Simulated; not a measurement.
**FeO (Fm-3m): from the listed cell to zero pressure**

Aim: the volume at which the pressure of FeO (Fm-3m) vanishes.

The COD entry's cell or inner coordinates are ideal or old and differ from later refinements, so a difference from it is no clean test against experiment.

Method: DFT PBE+U (U_eff = 4 eV on Fe 3d), scalar-relativistic, plane waves, PAW.

1 further run of the same task is left out (for a known fault of the program).

## (1) The starting structure

Symmetry: Fm-3m, No. 225, cubic system. The conventional cell has a = 4.311 Å, b = 4.311 Å, c = 4.311 Å, α = 90.00°, β = 90.00°, γ = 90.00°. Around Fe (site symmetry m-3m) lie 6 O at 2.16 Å. Around O (site symmetry m-3m) lie 6 Fe at 2.16 Å.

As a file:

```xyz
2
Lattice="0.0000 2.1554 2.1554 2.1554 0.0000 2.1554 2.1554 2.1554 0.0000" Properties=species:S:1:pos:R:3 pbc="T T T"
Fe    0.0000    0.0000    0.0000
O     2.1554    2.1554    2.1554
```

The moments start at Fe 4.00 μB.

## (2) First run, at the start cell

input.yaml

```yaml
crystal:
  lattice:
    - [0.0, 2.1554, 2.1554]
    - [2.1554, 0.0, 2.1554]
    - [2.1554, 2.1554, 0.0]
  atoms:
    - { symbol: Fe, position: [0.0, 0.0, 0.0], spin: 4.0 }
    - { symbol: O, position: [0.5, 0.5, 0.5] }
basis:
  ecutwfc: 420
  ecutrho_ratio: 4
kpoints:
  mp_grid: { grid: [6, 6, 6] }
hamiltonian:
  xc: pbe
  hubbard: { sites: [{ species: Fe, l: d, u_eff: 4.0 }] }
scf:
  occupations: { method: gaussian, width: 0.05 }
output:
  forces: true
  stress: true
  eigenvalues: true
  populations: true
  hubbard: { sites: [{ species: Fe, l: d }] }
magnetization:
  spin_polarized: true
```

Command:

```sh
$ dft run input.yaml --threads 4 --pin off --max-ram 10240MiB --backend cpu --events-out ev --progress --plain --runs-dir out
```

Standard output:

```text
Warning: RAYON_NUM_THREADS=4 ignored (pool sized by the plan → 4); use --threads N
Fe: projections on atomic orbitals take those of the free atom [Ne] 3s2 3p6 3d6 4s2, of charge +0.00 (hamiltonian.pseudopotentials.projection_atoms); the dataset's partial waves leave at most 1.1e-6 of an orbital's norm unspanned inside its sphere
O: projections on atomic orbitals take those of the free atom [He] 2s2 2p4, of charge +0.00 (hamiltonian.pseudopotentials.projection_atoms); the dataset's partial waves leave at most 1.9e-8 of an orbital's norm unspanned inside its sphere
Engine: dft, aarch64-unknown-linux-gnu
Pseudopotentials: kind: paw
Pseudopotential: Fe, paw, valence charge 16, recommended cutoff 420 eV (normal), Fe.paw
Pseudopotential: O, paw, valence charge 6, recommended cutoff 420 eV (normal), O.paw
Functional definition: PBE
  parameter kappa = 0.804
  parameter beta = 0.06672455060314922
  exchange = pbe_x(kappa = kappa, mu = beta*pi^2/3)
  correlation = pbe_c(beta = beta)
Crystal: 2 atoms, lattice volume = 20.027 Å³
Basis set: ecut = 420 eV, 387 PW (Γ), exchange–correlation on 48×48×48 points (8 copies of the dense FFT grid, shifted against one another)
Bands: 17, of which v1, the nominal top of the filled ones, is band 11 counted from 1 (10 counted from 0)
Symmetry: 48 space group operations
Space group: Fm-3m (ITA 225), of the structure as read, at distance tolerance 2.7e-5 Å
Magnetic group: BNS 225.116 (UNI 1618), of the structure as read, at distance tolerance 2.7e-5 Å
k-points: 16 of 216
Non-local potential: Fe, projectors of the file, l = 0: 3, l = 1: 2, l = 2: 3, l = 3: 1
Non-local potential: O, projectors of the file, l = 0: 2, l = 1: 2, l = 2: 1
PAW form: soft (Blöchl's): semilocal exchange-correlation on the pseudo side does not see the compensation charge
PAW one-centre angular grid: Fe, 590 points (default); XC on 64 Gauss nodes
PAW one-centre angular grid: O, 110 points (default); XC on 64 Gauss nodes
Initial density: superposition of atomic densities (chi_scale 0.1, normalization cell, long waves kept (reshape's long-wave potential 0.00 eV rms))
Starting moments: Σ|m| = 4 μB on 1 of 2 sites
Initial wavefunctions: pseudopotential atomic-orbital guess
Functional: x = pbe(κ = 0.804, μ = 0.2195149727645171), c = pbe(β = 0.06672455060314922)
SCF iter   1: F=—  HF=-5045.542562 eV  |F-HF|=—  |Δ(HF+E_count)|=         —  Δρ=1.03e-1 (↑6.71e-2 ↓1.03e-1)  dr2=4.14e0  dr2_m=1.97e-1  M=4.000 μB ∫|m|=4.000 μB  β_m=0.30  ethr=3.10e-3  ⟨swp⟩=4.3  Hψ=2263  notcnv=0
preconditioner: auto → none  [metal: Δε(μ)=0.032 eV  Ē_g=14.382 eV  σ=0.050 eV  W_gap=0.34  n_scr=8 (ndim 8)  ℏωp=31.0 eV  f_vac=0.000  D(μ)=3.12/eV (n_scr^D=58)  sad-step TF]
SCF iter   2: F=—  HF=-5044.974196 eV  |F-HF|=—  |Δ(HF+E_count)|=   5.68e-1  Δρ=3.35e-2 (↑3.35e-2 ↓3.08e-2)  dr2=4.01e-1  dr2_m=7.03e-2  M=4.009 μB ∫|m|=4.009 μB  β_m=1.00  ethr=3.10e-3  ⟨swp⟩=3.1  Hψ=1255  notcnv=0  defer=37
SCF iter   3: F=—  HF=-5045.079672 eV  |F-HF|=—  |Δ(HF+E_count)|=   1.05e-1  Δρ=1.63e-2 (↑1.63e-2 ↓1.13e-2)  dr2=5.87e-2  dr2_m=5.45e-3  M=4.009 μB ∫|m|=4.017 μB  β_m=1.00  ethr=1.82e-3  ⟨swp⟩=2.0  Hψ=933  notcnv=0  defer=44
SCF iter   4: F=—  HF=-5045.153666 eV  |F-HF|=—  |Δ(HF+E_count)|=   7.40e-2  Δρ=7.38e-3 (↑7.38e-3 ↓6.36e-3)  dr2=8.07e-3  dr2_m=5.81e-4  M=4.009 μB ∫|m|=4.023 μB  β_m=1.00  ethr=2.67e-4  ⟨swp⟩=2.3  Hψ=855  notcnv=0  defer=43
SCF iter   5: F=—  HF=-5045.204825 eV  |F-HF|=—  |Δ(HF+E_count)|=   5.12e-2  Δρ=1.79e-3 (↑9.38e-4 ↓1.79e-3)  dr2=1.16e-3  dr2_m=5.97e-5  M=4.009 μB ∫|m|=4.025 μB  β_m=0.30  ethr=3.67e-5  ⟨swp⟩=2.5  Hψ=1008  notcnv=0  defer=43
Mixer restart at iter 5: flushing history
spin-set hold released at iteration 5 (site moments contracting): the magnetisation degrees of freedom join the quasi-Newton model from the next iteration; the mixer history was flushed
SCF iter   6: F=—  HF=-5045.225175 eV  |F-HF|=—  |Δ(HF+E_count)|=   2.04e-2  Δρ=1.08e-3 (↑7.09e-4 ↓1.08e-3)  dr2=3.33e-4  dr2_m=2.70e-5  M=4.009 μB ∫|m|=4.025 μB  β_m=0.65  ethr=5.26e-6  ⟨swp⟩=2.1  Hψ=808  notcnv=0  defer=43
SCF iter   7: F=—  HF=-5045.247258 eV  |F-HF|=—  |Δ(HF+E_count)|=   2.21e-2  Δρ=2.29e-3 (↑1.79e-3 ↓2.29e-3)  dr2=2.70e-3  dr2_m=2.62e-5  M=4.009 μB ∫|m|=4.026 μB  β_m=0.47  ethr=1.51e-6  ⟨swp⟩=2.1  Hψ=1023  notcnv=0  defer=39
SCF iter   8: F=—  HF=-5045.246631 eV  |F-HF|=—  |Δ(HF+E_count)|=   6.27e-4  Δρ=3.00e-4 (↑1.23e-4 ↓3.00e-4)  dr2=4.57e-6  dr2_m=5.47e-6  M=4.009 μB ∫|m|=4.025 μB  β_m=0.68  ethr=1.51e-6  ⟨swp⟩=2.1  Hψ=987  notcnv=0  defer=36
SCF iter   9: F=—  HF=-5045.246654 eV  |F-HF|=—  |Δ(HF+E_count)|=   2.23e-5  Δρ=1.13e-4 (↑5.38e-5 ↓1.13e-4)  dr2=9.06e-7  dr2_m=7.83e-7  M=4.009 μB ∫|m|=4.025 μB  β_m=0.84  ethr=2.08e-8  ⟨swp⟩=2.4  Hψ=901  notcnv=0  defer=36
SCF iter  10: F=—  HF=-5045.246657 eV  |F-HF|=—  |Δ(HF+E_count)|=   3.83e-6  Δρ=5.30e-5 (↑5.30e-5 ↓4.31e-5)  dr2=9.77e-7  dr2_m=3.24e-8  M=4.009 μB ∫|m|=4.025 μB  β_m=0.65  ethr=4.12e-9  ⟨swp⟩=2.0  Hψ=868  notcnv=0  defer=36
SCF iter  11: F=-5045.246657 eV  HF=-5045.246657 eV  |F-HF|=3.55e-9  |Δ(HF+E_count)|=   3.79e-7  Δρ=9.60e-6 (↑7.82e-6 ↓9.60e-6)  dr2=4.57e-9  dr2_m=1.30e-8  M=4.009 μB ∫|m|=4.025 μB  ethr=4.55e-10  ⟨swp⟩=5.3  Hψ=2402  notcnv=0
SCF 1 converged in 11 iterations: F = -5045.246657 eV  dr2 = 4.57e-9
Symmetry: 12 space group operations
k-points: 32 of 216
Initial density: read from a saved state, or passed on in memory by an earlier SCF of this step, an earlier step, the calling program or the single point that the run made first
Starting moments: Σ|m| = 4 μB on 1 of 2 sites; this step starts from the density that it was given
SCF iter   1: F=—  HF=-5045.818411 eV  |F-HF|=—  |Δ(HF+E_count)|=         —  Δρ=8.62e-2 (↑3.59e-4 ↓8.62e-2)  dr2=3.47e-1  dr2_m=3.41e-1  M=4.000 μB ∫|m|=4.005 μB  ethr=4.55e-6  ⟨swp⟩=1.1  Hψ=7403  notcnv=0
preconditioner: auto → none  [insulator: Δε(μ)=1.204 eV  Ē_g=14.777 eV  σ=0.050 eV  W_gap=1.00  n_scr=8 (ndim 8)  ℏωp=31.0 eV  f_vac=0.000  D(μ)=0.00/eV (n_scr^D=0)  ε∞_Penn≈5.4]
SCF iter   2: F=—  HF=-5045.958940 eV  |F-HF|=—  |Δ(HF+E_count)|=         —  Δρ=7.22e-3 (↑7.22e-3 ↓2.96e-3)  dr2=8.02e-3  dr2_m=1.28e-3  M=4.000 μB ∫|m|=4.006 μB  ethr=4.55e-6  ⟨swp⟩=1.2  Hψ=6529  notcnv=0
SCF iter   3: F=—  HF=-5045.955885 eV  |F-HF|=—  |Δ(HF+E_count)|=   3.05e-3  Δρ=1.06e-3 (↑1.06e-3 ↓6.53e-4)  dr2=2.10e-4  dr2_m=1.92e-5  M=4.000 μB ∫|m|=4.006 μB  ethr=4.55e-6  ⟨swp⟩=1.0  Hψ=3436  notcnv=0
SCF iter   4: F=—  HF=-5045.955759 eV  |F-HF|=—  |Δ(HF+E_count)|=   1.26e-4  Δρ=9.28e-5 (↑9.28e-5 ↓8.81e-5)  dr2=2.48e-6  dr2_m=4.65e-7  M=4.000 μB ∫|m|=4.006 μB  ethr=9.52e-7  ⟨swp⟩=1.0  Hψ=2455  notcnv=0
SCF iter   5: F=-5045.955759 eV  HF=-5045.955759 eV  |F-HF|=1.49e-8  |Δ(HF+E_count)|=   6.32e-7  Δρ=1.20e-5 (↑1.20e-5 ↓8.37e-6)  dr2=1.97e-8  dr2_m=9.28e-9  M=4.000 μB ∫|m|=4.006 μB  ethr=4.55e-10  ⟨swp⟩=1.9  Hψ=3104  notcnv=0
SCF iter   6: F=-5045.955759 eV  HF=-5045.955759 eV  |F-HF|=1.49e-8  |Δ(HF+E_count)|=  3.91e-11  Δρ=1.20e-5 (↑1.20e-5 ↓8.36e-6)  dr2=1.96e-8  dr2_m=9.29e-9  M=4.000 μB ∫|m|=4.006 μB  ethr=8.94e-11  ⟨swp⟩=1.0  Hψ=3520  notcnv=0
SCF 2 converged in 6 iterations: F = -5045.955759 eV  dr2 = 1.96e-8
Symmetry: 8 space group operations
k-points: 46 of 216
SCF iter   1: F=—  HF=-5045.788345 eV  |F-HF|=—  |Δ(HF+E_count)|=         —  Δρ=8.80e-2 (↑3.59e-4 ↓8.80e-2)  dr2=3.67e-1  dr2_m=3.55e-1  M=4.000 μB ∫|m|=4.001 μB  ethr=4.55e-6  ⟨swp⟩=1.1  Hψ=10701  notcnv=0
preconditioner: auto → none  [insulator: Δε(μ)=0.786 eV  Ē_g=14.772 eV  σ=0.050 eV  W_gap=1.00  n_scr=8 (ndim 8)  ℏωp=31.0 eV  f_vac=0.000  D(μ)=0.00/eV (n_scr^D=0)  ε∞_Penn≈5.4]
SCF iter   2: F=—  HF=-5045.948215 eV  |F-HF|=—  |Δ(HF+E_count)|=         —  Δρ=8.14e-3 (↑8.14e-3 ↓3.20e-3)  dr2=1.04e-2  dr2_m=1.63e-3  M=4.000 μB ∫|m|=4.000 μB  ethr=4.55e-6  ⟨swp⟩=1.1  Hψ=9412  notcnv=0
SCF iter   3: F=—  HF=-5045.943985 eV  |F-HF|=—  |Δ(HF+E_count)|=   4.23e-3  Δρ=9.85e-4 (↑9.85e-4 ↓7.76e-4)  dr2=2.18e-4  dr2_m=1.28e-5  M=4.000 μB ∫|m|=4.000 μB  ethr=4.55e-6  ⟨swp⟩=1.0  Hψ=4938  notcnv=0
SCF iter   4: F=—  HF=-5045.943858 eV  |F-HF|=—  |Δ(HF+E_count)|=   1.27e-4  Δρ=1.03e-4 (↑1.03e-4 ↓7.86e-5)  dr2=2.28e-6  dr2_m=5.20e-7  M=4.000 μB ∫|m|=4.000 μB  ethr=9.91e-7  ⟨swp⟩=1.0  Hψ=3644  notcnv=0
SCF iter   5: F=-5045.943857 eV  HF=-5045.943857 eV  |F-HF|=2.09e-8  |Δ(HF+E_count)|=   5.97e-7  Δρ=1.20e-5 (↑1.20e-5 ↓9.33e-6)  dr2=2.44e-8  dr2_m=8.29e-9  M=4.000 μB ∫|m|=4.000 μB  ethr=4.55e-10  ⟨swp⟩=1.8  Hψ=4485  notcnv=0
SCF iter   6: F=-5045.943857 eV  HF=-5045.943857 eV  |F-HF|=2.08e-8  |Δ(HF+E_count)|=  4.37e-11  Δρ=1.20e-5 (↑1.20e-5 ↓9.31e-6)  dr2=2.42e-8  dr2_m=8.31e-9  M=4.000 μB ∫|m|=4.000 μB  ethr=1.11e-10  ⟨swp⟩=1.0  Hψ=5163  notcnv=0
SCF 3 converged in 6 iterations: F = -5045.943857 eV  dr2 = 2.42e-8
iter 1 solved again at ethr=5.57e-9 eV; its pass at ethr=3.10e-3 eV (dr2=1.23e-6 eV) is discarded
SCF iter   1: F=—  HF=-5045.955759 eV  |F-HF|=—  |Δ(HF+E_count)|=         —  Δρ=1.20e-5 (↑1.20e-5 ↓8.34e-6)  dr2=1.97e-8  dr2_m=9.23e-9  M=4.000 μB ∫|m|=4.006 μB  β_m=0.30  ethr=5.57e-9  ⟨swp⟩=3.0  Hψ=7868  notcnv=0
preconditioner: auto → none  [insulator: Δε(μ)=0.971 eV  Ē_g=14.769 eV  σ=0.050 eV  W_gap=1.00  n_scr=8 (ndim 8)  ℏωp=31.0 eV  f_vac=0.000  D(μ)=0.00/eV (n_scr^D=0)  ε∞_Penn≈5.4]
SCF iter   2: F=-5045.955759 eV  HF=-5045.955759 eV  |F-HF|=1.47e-9  |Δ(HF+E_count)|=   3.55e-9  Δρ=6.61e-6 (↑5.98e-6 ↓6.61e-6)  dr2=2.32e-9  dr2_m=5.77e-9  M=4.000 μB ∫|m|=4.006 μB  ethr=8.97e-11  ⟨swp⟩=4.9  Hψ=3742  notcnv=0
SCF 4 converged in 2 iterations: F = -5045.955759 eV  dr2 = 2.32e-9
Symmetry: 4 space group operations
k-points: 68 of 216
Initial wavefunctions: those read from a saved state, or passed on in memory by an earlier step or the calling program
iter 1 solved again at ethr=1.05e-11 eV; its pass at ethr=4.55e-6 eV (dr2=2.32e-9 eV) is discarded
SCF iter   1: F=—  HF=-5045.955759 eV  |F-HF|=—  |Δ(HF+E_count)|=         —  Δρ=6.61e-6 (↑5.98e-6 ↓6.61e-6)  dr2=2.32e-9  dr2_m=5.77e-9  M=4.000 μB ∫|m|=4.006 μB  ethr=1.05e-11  ⟨swp⟩=1.0  Hψ=13303  notcnv=0
SCF iter   2: F=—  HF=-5045.955759 eV  |F-HF|=—  |Δ(HF+E_count)|=   1.15e-7  Δρ=3.28e-5 (↑3.28e-5 ↓3.18e-5)  dr2=4.76e-7  dr2_m=1.40e-8  M=4.000 μB ∫|m|=4.006 μB  ethr=4.55e-6  ⟨swp⟩=1.0  Hψ=9493  notcnv=0
SCF iter   3: F=-5045.955759 eV  HF=-5045.955759 eV  |F-HF|=1.84e-9  |Δ(HF+E_count)|=   1.13e-7  Δρ=2.65e-6 (↑2.65e-6 ↓2.60e-6)  dr2=2.50e-9  dr2_m=4.29e-11  M=4.000 μB ∫|m|=4.006 μB  ethr=4.55e-10  ⟨swp⟩=1.0  Hψ=5168  notcnv=0
an SCF along what the orbitals of the run's state read of its open shells (or to have them read: on a GPU, or by another smearing), with 44 of the crystal's symmetry operations given up (68 k-points in place of 16), reached no lower state that the run goes on to. This is no proof of a minimum
SCF converged after 2 iterations
Magnetization: 4.0000 μB (13.0000 up, 9.0000 down)
Absolute magnetization: 4.0053 μB (∫|ρ↑−ρ↓|, with the PAW one-centre terms)
Spin contamination: 0.0053 ħ² per cell (⟨S²⟩ above its minimum at these occupations)
Per-site moments (μB) at R_I (Å): [(3.4827898010933955, 0.8891025000000001), (0.2089624075195752, 0.8891025000000001)]
Free energy (F): -5045.955759 eV
Harris-Foulkes:  -5045.955759 eV  (|F-HF|=1.47e-9)
Internal energy: -5045.955759 eV  (E = F + TS)
E sigma→0 (E₀):  -5045.955759 eV
Fermi energy:    14.189444 eV
--- Per-component energies (eV) ---
  E_band       = -275.926168
  E_kinetic    = 515.421301
  E_local      = -2601.361604  (includes V_loc(G=0)·N_el)
  E_nonlocal   = 281.387289
  E_hartree    = 1062.005105
  E_xc         = -188.121159
  E_vxc        = -241.210426  (∫ρ·V_xc dr)
  E_hubbard    = 0.657815  (on-site DFT+U / exact-exchange correction)
  E_vhub       = -11.221079  (the Hubbard potential's part of the band-sum identity)
  E_paw        = -1530.491325  (= ΣΔE_a)
  E_vpaw       = -342.954013  (= ΣTr[D̂ρ^β])
  E_aug_tail   = 0.003430  (compensation charges beyond the density's cutoff)
  E_ewald      = -2585.456612
  E_smearing   = -0.000000  (= −TS)
  E_closure    = 0.000000  (closes the sum)
  Σ components = -5045.955759   (vs F -5045.955759, Δ=0.00e0)
--- Forces (eV/Å), atoms counted from 1 ---
  atom   1  Fe     0.00000000    -0.00000000    -0.00000000
  atom   2  O      0.00000000     0.00000000     0.00000000
  max |Σ_I F_I| component: 1.26e-29 eV/Å
--- Stress (GPa, compression-positive) ---
       11.778053      -2.412481      -2.412481
       -2.412481      11.778053      -2.412481
       -2.412481      -2.412481      11.778053
  P = ⅓ Tr σ = 11.7781 GPa (117.781 kbar)
--- Band table (eV; the first three rows and the last of 64) ---
  k-point 0 ↑: bands = ["-75.3354", "-41.9000", "-41.9000", "-40.2746", "-5.8675", "8.1083", "8.1083", "8.9825", "8.9825", "9.7332", "11.0991", "11.1188", "11.1188", "14.6734", "29.6986", "31.3770", "31.3770"]
  k-point 1 ↑: bands = ["-75.3340", "-41.9118", "-41.9017", "-40.2777", "-5.5934", "7.5711", "8.2077", "8.2682", "8.2927", "9.7533", "10.3117", "12.0052", "12.0139", "16.2902", "26.7425", "30.2315", "30.7533"]
  k-point 2 ↑: bands = ["-75.3318", "-41.9352", "-41.9052", "-40.2839", "-4.9833", "6.0889", "7.2379", "7.2917", "8.6744", "9.9137", "10.4996", "13.1871", "13.2032", "18.1663", "23.8849", "27.8507", "28.3423"]
  k-point 31 ↓: bands = ["-71.0583", "-37.4148", "-37.4148", "-36.8015", "-4.2502", "6.3051", "9.9405", "9.9405", "13.5258", "17.0160", "17.0160", "18.7767", "18.7767", "19.3456", "24.2631", "28.2174", "28.2174"]
Occupation matrices written to <dir>
--- Löwdin populations: 2 sites ---
  site symbol       q [e]    m [muB]
     0     Fe     14.7943     3.7060
     1      O      7.0817     0.2853
  spilling = 0.005636 (of n_electrons = 22.000000)
--- Occupation matrices: 1 shell (run DFT+U table (all-electron-ortho-atomic); ε = 1.48e-2) ---
  Fe0 d_3D: site group Oh (m-3m)
  Fe0 d_3D up     Tr n = 4.9877  λ = 0.996 0.996 0.998 0.999 0.999  [5× z2 0.20 (T2g 0.60) T2g(0.60)]
  Fe0 d_3D dn     Tr n = 1.2806  λ = 0.047 0.047 0.110 0.110 0.967  [2× xz 0.33 (T2g 0.99) T2g(0.99) | 2× z2 0.49 (Eg 0.99) Eg(0.99) | xz 0.33 (T2g 1.00) T2g(1.00)]
  Tr n, λ and their labels are of the run-group-symmetrised matrices; stabiliser: 12 of 96 elements of G0×{1,Θ} (closed), max defect 2.6e-15 at τ = 3.1e-3
```

Wall time 8 s (4 threads of Arm Neoverse V1, shared host); peak memory 0.41 GiB.

This gives: volume 10.013 Å³/atom, pressure 11.78 GPa, mesh gap 0.97 eV, moments in the atoms' spheres Fe 3.48; O 0.21 μB.

[end of part 1 of 3]
